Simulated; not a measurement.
**CH₄ClFN₂Si: single points with varied inputs**

Aim: run CH₄ClFN₂Si under a spread of inputs, and see what each costs and gives.

Computed with an electronic-structure code, Gaussian basis. Level: the settings change from run to run.

## Step 1: The molecule

The geometry comes from an earlier relaxation with PBE0-D4 in a triple-zeta def2 set; it is a stationary point, not always the lowest conformer.

10 atoms, charge 0, spin multiplicity 1.

Atoms are counted from 1 here; the program's logs count them from 0.

Bond lengths: N1–C2 1.247 Å, N1–H7 1.021 Å, C2–F3 1.354 Å, C2–Si4 1.894 Å, Si4–N5 1.686 Å, Si4–Cl6 2.062 Å, Si4–H8 1.476 Å, N5–H9 1.005 Å, N5–H10 1.009 Å. Angles: C2–N1–H7 113.0°, N1–C2–F3 122.4°, N1–C2–Si4 122.4°, F3–C2–Si4 115.2°, C2–Si4–N5 104.3°, C2–Si4–Cl6 105.7°, C2–Si4–H8 112.4°, N5–Si4–Cl6 116.5°, N5–Si4–H8 112.7°, Cl6–Si4–H8 105.2°, Si4–N5–H9 123.7°, Si4–N5–H10 118.4°, H9–N5–H10 113.4°.

## Step 2: B97/x2c-TZVPPall

This run has density fitting with cc-pVTZ-jkfit.

in.yaml

```yaml
crystal:
  periodic: [false, false, false]
  atoms:
    - {symbol: N, position_ang: [1.536713, -1.057103, -0.197726]}
    - {symbol: C, position_ang: [0.527786, -0.706507, -0.841859]}
    - {symbol: F, position_ang: [0.314522, -1.091413, -2.122636]}
    - {symbol: Si, position_ang: [-0.793217, 0.440129, -0.114685]}
    - {symbol: N, position_ang: [-0.436302, 0.493304, 1.532012]}
    - {symbol: Cl, position_ang: [-0.624031, 2.214649, -1.150449]}
    - {symbol: H, position_ang: [2.170006, -1.648294, -0.738475]}
    - {symbol: H, position_ang: [-2.163049, -0.037432, -0.385136]}
    - {symbol: H, position_ang: [-0.960898, 1.032549, 2.198856]}
    - {symbol: H, position_ang: [0.511569, 0.309018, 1.823098]}
basis:
  gaussian: {orbitals: x2c-TZVPPall, fitting: {mean_field: cc-pVTZ-jkfit}}
hamiltonian: {xc: {name: B97}}
output: {forces: true}
```

Command:

```bash
$ dft run in.yaml --threads 4 --pin off --events-out ev --progress --plain --max-ram 10444MiB
```

What it wrote (excerpt; [...] marks lines left out):

```text
Functional definition: B97
  name "B97"
  cite "Becke, J. Chem. Phys. 107, 8554 (1997) doi:10.1063/1.475007"
[...]
      + integral(e_c_pw_opposite_spin*poly(b97_u_opposite, cos0, cos1, cos2))
678 factors; integrals over basis functions are off by at most 1.4e0 eV
[...]
mean field -27259.52311613 eV, -1001.7689973492 hartree, gradient 3.6e-5 eV, S^2 0.000000; 0 other end points of the search recorded, 0 dependent functions left out
[...]
reference -27259.52314065 eV, -1001.7689982506 hartree; 32, 32 occupied and 232, 232 virtual orbitals, 678 factors
Total energy: -27259.52314065 eV, -1001.7689982506 hartree
Relativity: scalar
Atom 0 at     1.536713    -1.057103    -0.197726 Å, force     0.358402    -0.117542     0.238052 eV/Å
Atom 1 at     0.527786    -0.706507    -0.841859 Å, force    -0.214209     0.122845     0.072970 eV/Å
Atom 2 at     0.314522    -1.091413    -2.122636 Å, force    -0.063355    -0.115032    -0.375409 eV/Å
Atom 3 at    -0.793217     0.440129    -0.114685 Å, force    -0.174374    -0.097014    -0.039516 eV/Å
Atom 4 at    -0.436302     0.493304     1.532012 Å, force    -0.004938    -0.027805     0.139694 eV/Å
Atom 5 at    -0.624031     2.214649    -1.150449 Å, force     0.000714     0.229782    -0.127818 eV/Å
Atom 6 at     2.170006    -1.648294    -0.738475 Å, force     0.046481    -0.036803    -0.020998 eV/Å
Atom 7 at    -2.163049    -0.037432    -0.385136 Å, force     0.032474     0.001459     0.011148 eV/Å
Atom 8 at    -0.960898     1.032549     2.198856 Å, force    -0.011850     0.032462     0.054534 eV/Å
Atom 9 at     0.511569     0.309018     1.823098 Å, force     0.030654     0.007648     0.047343 eV/Å
Dipole moment:    -0.002617    -0.080997     0.336067 e Å
```

It took 3 s on 4 threads of Intel Xeon 6975P-C, shared host.

Largest force 0.446 eV/Å, dipole 1.66 D.

## Step 3: RPBE/def2-TZVP

This run has multiplicity 3, density fitting with cc-pVTZ-jkfit, D4 dispersion.

Edit in.yaml of step 2 so:

```diff
@@ -14,4 +14,5 @@
 basis:
-  gaussian: {orbitals: x2c-TZVPPall, fitting: {mean_field: cc-pVTZ-jkfit}}
-hamiltonian: {xc: {name: B97}}
+  gaussian: {orbitals: def2-TZVP, fitting: {mean_field: cc-pVTZ-jkfit}}
+magnetization: {spin_polarized: true, initial_magnetization: 2}
+hamiltonian: {xc: {name: RPBE}, dispersion: d4}
 output: {forces: true}
```

Same command.

What it wrote (excerpt; [...] marks lines left out):

```text
Functional definition: RPBE
  name "RPBE"
  cite "Hammer, Hansen & Nørskov, Phys. Rev. B 59, 7413 (1999) doi:10.1103/PhysRevB.59.7413"
  cite "Perdew, Burke & Ernzerhof, Phys. Rev. Lett. 77, 3865 (1996) doi:10.1103/PhysRevLett.77.3865"
[...]
678 factors; integrals over basis functions are off by at most 8.4e-1 eV
[...]
mean field -27197.58966402 eV, -999.4929849642 hartree, gradient 7.6e-6 eV, S^2 2.004509; 8 other end points of the search recorded, 0 dependent functions left out
[...]
reference -27197.58970500 eV, -999.4929864703 hartree; 33, 31 occupied and 189, 191 virtual orbitals, 678 factors
Total energy: -27198.47316867 eV, -999.5254531615 hartree
Atom 0 at     1.536713    -1.057103    -0.197726 Å, force     5.438791    -1.498718     1.300050 eV/Å
Atom 1 at     0.527786    -0.706507    -0.841859 Å, force    -6.608577     3.124745    -0.286106 eV/Å
Atom 2 at     0.314522    -1.091413    -2.122636 Å, force     0.253846    -0.227580    -1.659630 eV/Å
Atom 3 at    -0.793217     0.440129    -0.114685 Å, force     0.731791    -1.968173    -1.621748 eV/Å
Atom 4 at    -0.436302     0.493304     1.532012 Å, force     0.092878     0.101772     0.912282 eV/Å
Atom 5 at    -0.624031     2.214649    -1.150449 Å, force    -0.159458     0.957774    -0.243754 eV/Å
Atom 6 at     2.170006    -1.648294    -0.738475 Å, force     0.426613    -0.824154     1.024711 eV/Å
Atom 7 at    -2.163049    -0.037432    -0.385136 Å, force    -0.341278     0.090073     0.046437 eV/Å
Atom 8 at    -0.960898     1.032549     2.198856 Å, force    -0.147866     0.288130     0.342963 eV/Å
Atom 9 at     0.511569     0.309018     1.823098 Å, force     0.313260    -0.043869     0.184795 eV/Å
Dipole moment:     0.043811     0.011269     0.525093 e Å
```

It took 7.5 s on 4 threads of Intel Xeon 6975P-C, shared host.

Largest force 7.316 eV/Å, dipole 2.53 D, ⟨S²⟩ 2.005.

## Step 4: CAM-B3LYP/def2-TZVPP

Options: multiplicity 3, coordinates scaled by 1.05.

in.yaml

```yaml
crystal:
  periodic: [false, false, false]
  atoms:
    - {symbol: N, position_ang: [1.613549, -1.109958, -0.207612]}
    - {symbol: C, position_ang: [0.554175, -0.741832, -0.883952]}
    - {symbol: F, position_ang: [0.330248, -1.145983, -2.228768]}
    - {symbol: Si, position_ang: [-0.832878, 0.462136, -0.120420]}
    - {symbol: N, position_ang: [-0.458117, 0.517969, 1.608613]}
    - {symbol: Cl, position_ang: [-0.655233, 2.325382, -1.207971]}
    - {symbol: H, position_ang: [2.278507, -1.730708, -0.775399]}
    - {symbol: H, position_ang: [-2.271201, -0.039304, -0.404393]}
    - {symbol: H, position_ang: [-1.008943, 1.084176, 2.308799]}
    - {symbol: H, position_ang: [0.537147, 0.324469, 1.914253]}
basis:
  gaussian: {orbitals: def2-TZVPP}
magnetization: {spin_polarized: true, initial_magnetization: 2}
hamiltonian: {xc: {name: CAM-B3LYP}}
output: {forces: true}
```

Same command.

What it wrote (excerpt; [...] marks lines left out):

```text
Functional definition: CAM-B3LYP
  name "CAM-B3LYP"
  cite "Yanai, Tew & Handy, Chem. Phys. Lett. 393, 51 (2004) doi:10.1016/j.cplett.2004.06.011"
  cite "Iikura, Tsuneda, Yanai & Hirao, J. Chem. Phys. 115, 3540 (2001) doi:10.1063/1.1383587"
  cite "Becke, Phys. Rev. A 38, 3098 (1988) doi:10.1103/PhysRevA.38.3098"
  cite "Lee, Yang & Parr, Phys. Rev. B 37, 785 (1988) doi:10.1103/PhysRevB.37.785"
  cite "Vosko, Wilk & Nusair, Can. J. Phys. 58, 1200 (1980) doi:10.1139/p80-159"
[...]
  # Exact exchange under (alpha + beta erf(omega r))/r, Becke's under what is left of 1/r.
[...]
1486 factors; their error is unknown
336 factors; integrals over basis functions are off by at most 1.2e-5 eV
[...]
mean field -27197.94840421 eV, -999.5061684233 hartree, gradient 1.8e-5 eV, S^2 2.008495; 2 other end points of the search recorded, 0 dependent functions left out
[...]
Atom 0 at     1.613549    -1.109958    -0.207612 Å, force     7.116253    -3.475044     1.920197 eV/Å
Atom 1 at     0.554175    -0.741832    -0.883952 Å, force    -8.542202     3.478319    -3.658136 eV/Å
Atom 2 at     0.330248    -1.145983    -2.228768 Å, force     0.904294     0.297799     2.009412 eV/Å
Atom 3 at    -0.832878     0.462136    -0.120420 Å, force     1.008977    -0.757620    -0.114173 eV/Å
Atom 4 at    -0.458117     0.517969     1.608613 Å, force     0.394254     0.454765    -0.221094 eV/Å
Atom 5 at    -0.655233     2.325382    -1.207971 Å, force    -0.208194    -1.058932     0.776779 eV/Å
Atom 6 at     2.278507    -1.730708    -0.775399 Å, force    -1.091570     1.061481     0.953404 eV/Å
Atom 7 at    -2.271201    -0.039304    -0.404393 Å, force     1.240329     0.551892     0.287516 eV/Å
Atom 8 at    -1.008943     1.084176     2.308799 Å, force     1.089666    -1.025890    -1.378495 eV/Å
Atom 9 at     0.537147     0.324469     1.914253 Å, force    -1.911806     0.473230    -0.575409 eV/Å
Dipole moment:     0.209335    -0.283379     0.445840 e Å
```

Wall time 14 s (4 threads of Intel Xeon 6975P-C, shared host); peak memory 1.6 GiB.

Largest force 9.922 eV/Å, dipole 2.73 D, ⟨S²⟩ 2.008.

## Step 5: SVWN5/pcseg-2

in.yaml

```yaml
crystal:
  periodic: [false, false, false]
  atoms:
    - {symbol: N, position_ang: [1.536713, -1.057103, -0.197726]}
    - {symbol: C, position_ang: [0.527786, -0.706507, -0.841859]}
    - {symbol: F, position_ang: [0.314522, -1.091413, -2.122636]}
    - {symbol: Si, position_ang: [-0.793217, 0.440129, -0.114685]}
    - {symbol: N, position_ang: [-0.436302, 0.493304, 1.532012]}
    - {symbol: Cl, position_ang: [-0.624031, 2.214649, -1.150449]}
    - {symbol: H, position_ang: [2.170006, -1.648294, -0.738475]}
    - {symbol: H, position_ang: [-2.163049, -0.037432, -0.385136]}
    - {symbol: H, position_ang: [-0.960898, 1.032549, 2.198856]}
    - {symbol: H, position_ang: [0.511569, 0.309018, 1.823098]}
basis:
  gaussian: {orbitals: pcseg-2}
hamiltonian: {xc: {name: SVWN5}}
```

The command is unchanged.

What it wrote:

```text
Functional definition: SVWN5
  name "SVWN5"
  cite "Dirac, Proc. Camb. Phil. Soc. 26, 376 (1930) doi:10.1017/S0305004100016108"
  cite "Slater, Phys. Rev. 81, 385 (1951) doi:10.1103/PhysRev.81.385"
  cite "Vosko, Wilk & Nusair, Can. J. Phys. 58, 1200 (1980) doi:10.1139/p80-159"
  exchange = slater_x
  correlation = vwn5_c
1355 factors; their error is unknown
mean field evaluation 1: about -27065.1987 eV, gradient 9.7e1 eV
mean field evaluation 2: about -26987.7632 eV, gradient 1.9e2 eV
mean field evaluation 4: about -27081.0650 eV, gradient 3.1e1 eV
mean field evaluation 8: about -27082.8807 eV, gradient 4.0e-1 eV
mean field evaluation 16: about -27082.8122 eV, gradient 1.9e-3 eV
mean field -27082.81218852 eV, -995.2749905385 hartree, gradient 1.9e-5 eV, S^2 0.000000; 0 other end points of the search recorded, 0 dependent functions left out
reference -27082.81223194 eV, -995.2749921343 hartree; 32, 32 occupied and 212, 212 virtual orbitals, 1355 factors
Total energy: -27082.81223194 eV, -995.2749921343 hartree
```

Wall time 0.75 s (4 threads of Intel Xeon 6975P-C, shared host).

## Step 6: B97/cc-pVTZ

Set apart from the defaults: finite nuclei, the search for lower states set to off.

Edit in.yaml of step 5 so:

```diff
@@ -14,3 +14,4 @@
 basis:
-  gaussian: {orbitals: pcseg-2}
-hamiltonian: {xc: {name: SVWN5}}
+  gaussian: {orbitals: cc-pVTZ, nuclear_model: gaussian}
+hamiltonian: {xc: {name: B97}}
+scf: {lower_state_search: off}
```

Launched as before.

What it wrote (excerpt; [...] marks lines left out):

```text
Functional definition: B97
  name "B97"
  cite "Becke, J. Chem. Phys. 107, 8554 (1997) doi:10.1063/1.475007"
[...]
      + integral(e_c_pw_opposite_spin*poly(b97_u_opposite, cos0, cos1, cos2))
[...]
1472 factors; their error is unknown
[...]
mean field -27199.73386342 eV, -999.5717828390 hartree, gradient 1.6e-6 eV, S^2 0.000000; 0 other end points of the search recorded, 0 dependent functions left out
reference -27199.73388816 eV, -999.5717837479 hartree; 32, 32 occupied and 212, 212 virtual orbitals, 1472 factors
Total energy: -27199.73388816 eV, -999.5717837479 hartree
Checks for a lower state left out: stability, starts, cluster_reference, orbital_swaps, neighbouring_geometries, increment
```

Wall time 1.9 s (4 threads of Intel Xeon 6975P-C, shared host).

[end of part 1 of 2]
